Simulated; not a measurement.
**N₂ on a InP(111) slab cut from the F-43m phase: a probe moved over the surface at fixed height**

How does the energy of N₂ on a InP(111) slab cut from the F-43m phase (4 atoms of substrate and one adsorbate in a 1 × 1 cell) change over two coordinates at once? A grid of runs gives the map.

The COD entry's cell or inner coordinates are ideal or old and differ from later refinements, so a difference from it is no clean test against experiment.

Computed with an electronic-structure code (DFT PBE+D3(BJ), scalar-relativistic, plane waves, PAW, unless a step's input says otherwise).

6 further runs of the same task are left out: 6 set aside as unsound or not needed. Runs told in other sessions of the task aren't counted.

### 1 Starting point

The structure is cubic, space group F-43m (No. 216). Conventional cell: a = 5.894 Å, b = 5.894 Å, c = 5.894 Å, α = 90.00°, β = 90.00°, γ = 90.00°. In (site symmetry -43m) has 4 P at 2.55 Å in its first shell of neighbours. P (site symmetry -43m) has 4 In at 2.55 Å in its first shell of neighbours.

Coordinates:

```
In P
1.0
     0.00000    2.94695    2.94695
     2.94695    0.00000    2.94695
     2.94695    2.94695    0.00000
In P
1 1
Direct
  0.00000 0.00000 0.00000
  0.75000 0.75000 0.75000
```

It is the result of an earlier relaxation at this level (volume 25.59 Å³/atom; gap on the mesh: 0.62 eV).

### 2 The grid

Atoms count from 1 in the order of the input.

N2 is moved over the surface cell at a fixed height above a rigid substrate; the origin of the map has the adsorbate above In4; the height is held at 3.40 Å.

First coordinate, position of N5 along the first surface vector, from above In4: 9 values from 0.000 to 0.889, periodic. Second coordinate, position of N5 along the second surface vector, from above In4: 9 values from 0.000 to 0.889, periodic.

Nothing else is relaxed. Points are written as (first, second).

The two vectors of the plane (Å): (4.168, 0.000, 0.000); (-2.084, 3.609, 0.000).

Of the runs on the grid, 8 are shown in the steps below; the others differ only in the two coordinates.

### 3 The run at (6/9, 2/9) of the map's two axes

A dipole layer in the vacuum cancels the field that periodic copies would set up if the slab's two faces differ.

The input, input.yaml:

```yaml
crystal:
  lattice:
    - [4.1676117152, 0.0, 0.0]
    - [-2.0838058576, 3.6092576185, 0.0]
    - [0.0, 0.0, 22.7556022566]
  atoms:
    - { symbol: P, position: [0.0, 0.0, 0.1757808892] }
    - { symbol: In, position: [0.3333333333, 0.6666666667, 0.2131655372] }
    - { symbol: P, position: [0.3333333333, 0.6666666667, 0.3347508268] }
    - { symbol: In, position: [0.6666666667, 0.3333333333, 0.3627942765] }
    - { symbol: "N", position: [1.3333333333, 0.5555555556, 0.5122080323] }
    - { symbol: "N", position: [1.3333333333, 0.5555555556, 0.5605477769] }
basis:
  ecutwfc: 420
kpoints:
  mp_grid: { grid: [9, 9, 1] }
hamiltonian:
  xc: pbe
  pseudopotentials: { kind: paw, paw: { folder: soft_1 } }
  dispersion: d3bj
scf:
  occupations: { method: gaussian, width: 0.05 }
output:
  forces: true
  eigenvalues: true
efield:
  axis: 3
  dipole_correction: true
  ramp_width: 0.04
```

The run is started by

```console
$ dft run input.yaml --threads 1 --pin off --max-ram 3072MiB --backend cpu --events-out ev --progress --plain --runs-dir out
```

What it wrote (excerpt; [...] marks lines left out):

```text
Warning: RAYON_NUM_THREADS=1 ignored (pool sized by the plan → 1); use --threads N
[...]
Pseudopotentials: kind: paw
Pseudopotential: P, paw, valence charge 5, recommended cutoff 420 eV (normal), <dir>
Pseudopotential: In, paw, valence charge 13, recommended cutoff 420 eV (normal), <dir>
Pseudopotential: N, paw, valence charge 5, recommended cutoff 420 eV (normal), <dir>
Functional definition: PBE
[...]
Crystal: 6 atoms, lattice volume = 342.289 Å³
Basis set: ecut = 420 eV, 6611 PW (Γ), exchange–correlation on 60×60×320 points (8 copies of the dense FFT grid, shifted against one another)
Bands: 29, of which v1, the nominal top of the filled ones, is band 23 counted from 1 (22 counted from 0)
Symmetry: 1 space group operations
Space group: P1 (ITA 1), of the structure as read, at distance tolerance 7.0e-5 Å
k-points: 41 of 81 (time reversal used)
[...]
SCF iter   1: F=—  HF=-13477.811758 eV  |F-HF|=—  |Δ(HF+E_count)|=         —  Δρ=4.09e-2  dr2=9.88e0  ethr=3.10e-3  p=0.000 e·Å  D=3.27e-7 V/Å  ΔV_dip=-0.00 eV  dr2_dipole=1.82e0  V_vac-E_F(+/−)=6.03/6.03 eV  ⟨swp⟩=9.8  Hψ=6938  notcnv=0
[...]
SCF iter  16: F=-13475.507005 eV  HF=-13475.507005 eV  |F-HF|=7.90e-9  |Δ(HF+E_count)|=   2.63e-8  Δρ=1.29e-6  dr2=1.01e-8  ethr=2.17e-10  p=0.206 e·Å  D=1.09e-1 V/Å  ΔV_dip=-2.47 eV  dr2_dipole=1.35e-9  V_vac-E_F(+/−)=3.20/5.67 eV  ⟨swp⟩=16.1  Hψ=6771  notcnv=0
[...]
SCF converged after 16 iterations
Free energy (F): -13475.507005 eV
[...]
E sigma→0 (E₀):  -13475.505927 eV
Entropy (-TS):   -0.002154 eV (-0.359 meV/atom)
Fermi energy:    -0.024117 eV
Dipole field:    D = 0.108683 V/Å  (p = 0.205585 e·Å, saw-weighted, corrected)
Work function:   Φ+ = 3.2022 eV   Φ− = 5.6754 eV
Levels:          The Fermi level and band energies are counted from a zero that moves with the ramp; work functions are not
[...]
--- Forces (eV/Å), atoms counted from 1 ---
  atom   1  P     -0.00349186     0.00558886     0.56982564
  atom   2  In     0.00137872    -0.00264273    -0.54639997
  atom   3  P     -0.00022754     0.00290084    -0.06943290
  atom   4  In     0.00084101     0.00253661     0.02763955
  atom   5  N      0.00156012    -0.01343508    -0.46400557
  atom   6  N     -0.00005825     0.00505014     0.48235219
[...]
--- Band table (eV; the first three rows and the last of 41) ---
[...]
```

It took 58 s on 1 thread of Arm Neoverse V2, shared host; peak memory 0.63 GiB.

This gives work function 3.20 eV (top face), 5.68 eV (bottom face); dipole along +c 0.206 e·Å per cell.

### 4 The run at (2/9, 8/9) of the map's two axes

Edit input.yaml of step 3 so:

```diff
@@ -10,4 +10,4 @@
     - { symbol: In, position: [0.6666666667, 0.3333333333, 0.3627942765] }
-    - { symbol: "N", position: [1.3333333333, 0.5555555556, 0.5122080323] }
-    - { symbol: "N", position: [1.3333333333, 0.5555555556, 0.5605477769] }
+    - { symbol: "N", position: [0.8888888889, 1.2222222222, 0.5122080323] }
+    - { symbol: "N", position: [0.8888888889, 1.2222222222, 0.5605477769] }
 basis:
@@ -25,2 +25,6 @@
   eigenvalues: true
+  write_density: true
+  write_potential: true
+  elf: true
+  volumetric_format: npy
 efield:
```

The run is started by

```console
$ dft run input.yaml --threads 1 --pin off --max-ram 3072MiB --backend cpu --events-out ev --progress --plain --runs-dir out
```

What it wrote (excerpt; [...] marks lines left out):

```text
[...]
WARN: The output density's exchange-correlation potential varies sharply where the density is thin. Do not read a vacuum level from v_tot or v_xc, or from such a field of the output density. On a cell that repeats whose density bears no net charge and no dipole along the vacuum's axis use [...]
SCF converged after 16 iterations
Free energy (F): -13475.520483 eV
[...]
E sigma→0 (E₀):  -13475.519424 eV
Entropy (-TS):   -0.002118 eV (-0.353 meV/atom)
Fermi energy:    0.023052 eV
Dipole field:    D = 0.113389 V/Å  (p = 0.214487 e·Å, saw-weighted, corrected)
Work function:   Φ+ = 3.0986 eV   Φ− = 5.6789 eV
Levels:          The Fermi level and band energies are counted from a zero that moves with the ramp; work functions are not
[...]
--- Forces (eV/Å), atoms counted from 1 ---
  atom   1  P      0.00428537     0.00173537     0.57498959
  atom   2  In    -0.00100151    -0.00140563    -0.57329034
  atom   3  P     -0.00428682     0.00516470     0.00366103
  atom   4  In    -0.01488589     0.00815460     0.00440282
  atom   5  N      0.03160201    -0.02489979    -0.49393868
  atom   6  N     -0.01572004     0.01125286     0.48416351
[...]
--- Band table (eV; the first three rows and the last of 41) ---
[...]
```

It took 75 s on 1 thread of Arm Neoverse V2, shared host; peak memory 0.63 GiB.

This gives work function 3.10 eV (top face), 5.68 eV (bottom face); dipole along +c 0.214 e·Å per cell.

Density in a lattice plane of the grid's cell (edges 4.17 and 22.76 Å, at 0.667 of the third edge), which holds In and P.

Ten even steps from ' ' (0.00 e/Å³) to '@' (8.03 e/Å³):
```
            
            
            
            
            
            
            
            
            
            
            
            
            
            
    ..      
  ::@@::    
            
            
            
            
```
Columns run along the first of these edges and rows up along the second, over one cell in 6 and 20 even steps from the bottom left corner. Atoms in the plane (fractional): In at (0.33, 0.21), P at (0.33, 0.33).

ELF in the same plane.

Values, 12 rows by 6 columns:
```
0.00 0.00 0.00 0.00 0.00 0.00
0.00 0.00 0.00 0.00 0.00 0.00
0.00 0.00 0.00 0.00 0.00 0.00
0.00 0.00 0.00 0.00 0.00 0.00
0.07 0.13 0.00 0.00 0.00 0.00
0.05 0.09 0.00 0.00 0.00 0.00
0.24 0.25 0.28 0.26 0.26 0.27
0.53 0.73 0.03 0.73 0.53 0.20
0.22 0.22 0.23 0.22 0.21 0.15
0.56 0.22 0.24 0.22 0.56 0.66
0.06 0.01 0.00 0.01 0.06 0.13
0.00 0.00 0.00 0.00 0.00 0.00
```
Columns run along the first of these edges and rows up along the second, over one cell in 6 and 12 even steps from the bottom left corner. Atoms in the plane (fractional): In at (0.33, 0.21), P at (0.33, 0.33).

Both are smooth fields of the valence electrons: close to the nuclei they are not physical.

Outside the cores ELF peaks at 0.97 beside N, off the lines to its neighbours, 0.8 Å from N; 0.93 beside P, off the lines to its neighbours, 1.0 Å from P; 0.88 on the P–In line, 0.9 Å from P.

### 5 Point (8/9, 2/9) of the map's two axes

Edit input.yaml of step 4 so:

```diff
@@ -10,4 +10,4 @@
     - { symbol: In, position: [0.6666666667, 0.3333333333, 0.3627942765] }
-    - { symbol: "N", position: [0.8888888889, 1.2222222222, 0.5122080323] }
-    - { symbol: "N", position: [0.8888888889, 1.2222222222, 0.5605477769] }
+    - { symbol: "N", position: [1.5555555556, 0.5555555556, 0.5122080323] }
+    - { symbol: "N", position: [1.5555555556, 0.5555555556, 0.5605477769] }
 basis:
@@ -25,6 +25,2 @@
   eigenvalues: true
-  write_density: true
-  write_potential: true
-  elf: true
-  volumetric_format: npy
 efield:
```

The run is started by

```console
$ dft run input.yaml --threads 1 --pin off --max-ram 3072MiB --backend cpu --events-out ev --progress --plain --runs-dir out
```

What it wrote (excerpt; [...] marks lines left out):

```text
[...]
SCF converged after 17 iterations
Free energy (F): -13475.510152 eV
[...]
E sigma→0 (E₀):  -13475.509161 eV
Entropy (-TS):   -0.001982 eV (-0.330 meV/atom)
Fermi energy:    0.044009 eV
Dipole field:    D = 0.115367 V/Å  (p = 0.218230 e·Å, saw-weighted, corrected)
Work function:   Φ+ = 3.0513 eV   Φ− = 5.6765 eV
Levels:          The Fermi level and band energies are counted from a zero that moves with the ramp; work functions are not
[...]
--- Forces (eV/Å), atoms counted from 1 ---
  atom   1  P     -0.01104818     0.00497905     0.57416636
  atom   2  In     0.00442358    -0.00146150    -0.56743527
  atom   3  P     -0.00200654    -0.00248103    -0.01287162
  atom   4  In     0.00462603    -0.00892874    -0.00914884
  atom   5  N      0.00293206     0.01703532    -0.46190505
  atom   6  N      0.00107711    -0.00914737     0.47716230
[...]
--- Band table (eV; the first three rows and the last of 41) ---
[...]
```

It took 59 s on 1 thread of Arm Neoverse V2, shared host; peak memory 0.62 GiB.

From the log: work function 3.05 eV (top face), 5.68 eV (bottom face); dipole along +c 0.218 e·Å per cell.

### 6 Grid point (8/9, 4/9) of the map's two axes

Edit input.yaml of step 5 so:

```diff
@@ -10,4 +10,4 @@
     - { symbol: In, position: [0.6666666667, 0.3333333333, 0.3627942765] }
-    - { symbol: "N", position: [1.5555555556, 0.5555555556, 0.5122080323] }
-    - { symbol: "N", position: [1.5555555556, 0.5555555556, 0.5605477769] }
+    - { symbol: "N", position: [1.5555555556, 0.7777777778, 0.5122080323] }
+    - { symbol: "N", position: [1.5555555556, 0.7777777778, 0.5605477769] }
 basis:
```

The run is started by

```console
$ dft run input.yaml --threads 1 --pin off --max-ram 3072MiB --backend cpu --events-out ev --progress --plain --runs-dir out
```

What it wrote (excerpt; [...] marks lines left out):

```text
[...]
SCF converged after 16 iterations
Free energy (F): -13475.512369 eV
[...]
E sigma→0 (E₀):  -13475.511236 eV
Entropy (-TS):   -0.002267 eV (-0.378 meV/atom)
Fermi energy:    -0.035062 eV
Dipole field:    D = 0.107888 V/Å  (p = 0.204081 e·Å, saw-weighted, corrected)
Work function:   Φ+ = 3.2242 eV   Φ− = 5.6793 eV
Levels:          The Fermi level and band energies are counted from a zero that moves with the ramp; work functions are not
[...]
--- Forces (eV/Å), atoms counted from 1 ---
  atom   1  P     -0.00753578    -0.00435078     0.56879048
  atom   2  In     0.00385367     0.00222492    -0.54900890
  atom   3  P     -0.00625555    -0.00361164    -0.05857208
  atom   4  In    -0.00550065    -0.00317580     0.03307170
  atom   5  N      0.02552133     0.01473475    -0.48204292
  atom   6  N     -0.01008237    -0.00582106     0.48774034
[...]
--- Band table (eV; the first three rows and the last of 25) ---
[...]
```

Run time: 37 s. Hardware: 1 thread of Arm Neoverse V2, shared host; peak memory 0.54 GiB.

This gives work function 3.22 eV (top face), 5.68 eV (bottom face); dipole along +c 0.204 e·Å per cell.

(Continued in part 2 of 2.)
